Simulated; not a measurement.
# HfCr2: one candidate structure, part 2 of 2

Aim: relax HfCr2 from this start, structure listed in a database for this formula (P6_3/mmc, No. 194), and see where it ends.

DFT PBE, scalar-relativistic, plane waves, PAW. Earlier steps stand in the parts before.

## 4. Changing settings: pseudopotentials.kind paw, pseudopotentials.source jth, chi_scale 0.1, dr2_threshold 1.0e-06

input.yaml reads:

```yaml
crystal:
  lattice:
    - [5.0457003614, 0.0, 0.0]
    - [-2.5228501807, 4.3697046929, 0.0]
    - [0.0, 0.0, 8.1019977562]
  atoms:
    - { symbol: Hf, position: [0.3333333333, 0.6666666667, 0.439454162] }
    - { symbol: Hf, position: [0.6666666667, 0.3333333333, 0.560545838] }
    - { symbol: Hf, position: [0.6666666667, 0.3333333333, 0.939454162] }
    - { symbol: Hf, position: [0.3333333333, 0.6666666667, 0.060545838] }
    - { symbol: Cr, position: [0.1684494914, 0.3368989829, 0.75] }
    - { symbol: Cr, position: [0.1684494914, 0.8315505086, 0.75] }
    - { symbol: Cr, position: [0.3368989829, 0.1684494914, 0.25] }
    - { symbol: Cr, position: [0.8315505086, 0.6631010171, 0.25] }
    - { symbol: Cr, position: [0.6631010171, 0.8315505086, 0.75] }
    - { symbol: Cr, position: [0.0, 0.0, 0.0] }
    - { symbol: Cr, position: [0.8315505086, 0.1684494914, 0.25] }
    - { symbol: Cr, position: [0.0, 0.0, 0.5] }
basis:
  ecutwfc: 420
kpoints:
  mp_grid: { grid: [12, 12, 6] }
hamiltonian:
  xc: pbe
  pseudopotentials: { kind: paw, source: jth }
scf:
  occupations: { method: gaussian, width: 0.1 }
  initial_density: { chi_scale: 0.1 }
  convergence: { dr2_threshold: 1.0e-06 }
output:
  forces: true
  eigenvalues: true
  stress: true
```

Launch:

```bash
dft run input.yaml --threads 4 --pin off --max-ram 10240MiB --backend cpu --events-out ev --progress --plain --runs-dir out
```

Standard output, cut to the lines that bear on the results:

```text
Warning: basis.ecutwfc = 420 eV is below the records' recommended 1230 eV, and the density's cutoff is lower with it unless basis.ecutrho_ratio is high enough to keep the records' density cutoff: compare with a run at a higher cutoff
Warning: <dir> the checks of this Hf dataset prove no rule for summing its radial tables, as where they were carried onto another mesh than they were made on, and Gregory's rule is taken, under which a leading mesh point left out moves its sums only by what lay on the interval it spanned. [...]
Warning: <dir> the checks of this Cr dataset prove no rule for summing its radial tables, as where they were carried onto another mesh than they were made on, and Gregory's rule is taken, under which a leading mesh point left out moves its sums only by what lay on the interval it spanned. [...]
Warning: scf.convergence.dr2_threshold = 1e-6 eV is looser than this run's default, which is 1e-7 eV or tighter. The error in the forces grows as the threshold's square root, so leave the key out unless less accurate forces are enough
Warning: output.stress: scf.convergence.dr2_threshold = 1e-6 eV is looser than the 1.2e-9 eV advised for a printed stress (1e-10 eV for each atom of the cell: 12). What an SCF threshold leaves in a stress goes as its square root, and in the free energy as the threshold itself, and one [...]
Warning: RAYON_NUM_THREADS=4 ignored (pool sized by the plan → 4); use --threads N
[...]
Pseudopotentials: kind: paw
[...]
Functional definition: PBE
[...]
Crystal: 12 atoms, lattice volume = 178.635 Å³
Basis set: ecut = 420 eV, 3501 PW (Γ), exchange–correlation on 72×72×120 points (8 copies of the dense FFT grid, shifted against one another)
Bands: 96, of which v1, the nominal top of the filled ones, is band 80 counted from 1 (79 counted from 0)
Symmetry: 24 space group operations
Space group: P63/mmc (ITA 194), of the structure as read, at distance tolerance 5.6e-5 Å
k-points: 76 of 864
[...]
SCF iter   1: F=—  HF=-64943.626955 eV  |F-HF|=—  |Δ(HF+E_count)|=         —  Δρ=2.80e-1  dr2=2.29e2  ethr=3.10e-3  ⟨swp⟩=7.2  Hψ=37961  notcnv=0
[...]
SCF iter   9: F=-64906.998029 eV  HF=-64906.998029 eV  |F-HF|=2.40e-7  |Δ(HF+E_count)|=   5.41e-7  Δρ=3.80e-5  dr2=5.84e-7  ethr=6.25e-10  ⟨swp⟩=20.1  Hψ=53019  notcnv=0
[...]
SCF converged after 9 iterations
Free energy (F): -64906.998029 eV
[...]
E sigma→0 (E₀):  -64906.977954 eV
Entropy (-TS):   -0.040150 eV (-3.346 meV/atom)
Fermi energy:    17.536631 eV
[...]
--- Forces (eV/Å), atoms counted from 1 ---
  atom   1  Hf     0.00000000     0.00000000    -0.00487327
  atom   2  Hf    -0.00000000    -0.00000000     0.00487327
  atom   3  Hf     0.00000000    -0.00000000    -0.00487327
  atom   4  Hf     0.00000000     0.00000000     0.00487327
  atom   5  Cr    -0.00000000     0.09678202     0.00000000
  atom   6  Cr     0.08381569    -0.04839101     0.00000000
  atom   7  Cr     0.08381569     0.04839101     0.00000000
  atom   8  Cr     0.00000000    -0.09678202     0.00000000
[...]
--- Stress (GPa, compression-positive) ---
        3.307054       0.000000       0.000000
        0.000000       3.307054       0.000000
        0.000000       0.000000       3.339030
  P = ⅓ Tr σ = 3.3177 GPa (33.177 kbar)
--- Band table (eV; the first three rows and the last of 76) ---
[...]
```

Wall time 12 s (4 threads of Intel Xeon 6975P-C (Granite Rapids), shared host); peak memory 1.3 GiB.

| run | ending | energy change | pressure (GPa) | gap (eV) | force (eV/Å) | cycles | time |
| --- | --- | --- | --- | --- | --- | --- | --- |
| step 3 | converged | - | 0.0 | 0.00 | 0.00 | - | 86 s |
| variant | converged | not comparable | 3.3 | 0.00 | 0.10 | 9 | 12 s |

After a change of potentials the difference of the totals has no physical meaning; the pressure goes from 0.0 to 3.3 GPa and the largest force goes from 0.00 to 0.10 eV/Å. The cutoff is far under what these potentials recommend, so these values carry a basis error that can be large.

## 5. Results

The summary covers parts 1 to 2. Changes of volume or cell count from the first structure of part 1.

Formation energies count from the elements, computed with the same settings in runs not shown here.

| quantity | value |
| --- | --- |
| cell | a = 5.046 Å, b = 5.046 Å, c = 8.102 Å, α = 90.00°, β = 90.00°, γ = 120.00° |
| space group | P6_3/mmc (No. 194) |
| volume | 14.89 Å³/atom |
| gap on the mesh | none (metal) |
| formation energy from the elements | -0.082 eV/atom |

**Reading.** The space group stayed P6_3/mmc, and from the first guess the volume went from 14.62 to 14.89 Å³/atom. With -0.08 eV/atom it lies under the elements, which doesn't yet make it stable against other compounds of them. Spin-orbit coupling is left out for Hf. A spin-polarised run here lost its starting moments, which speaks against magnetism, though one start doesn't rule it out.
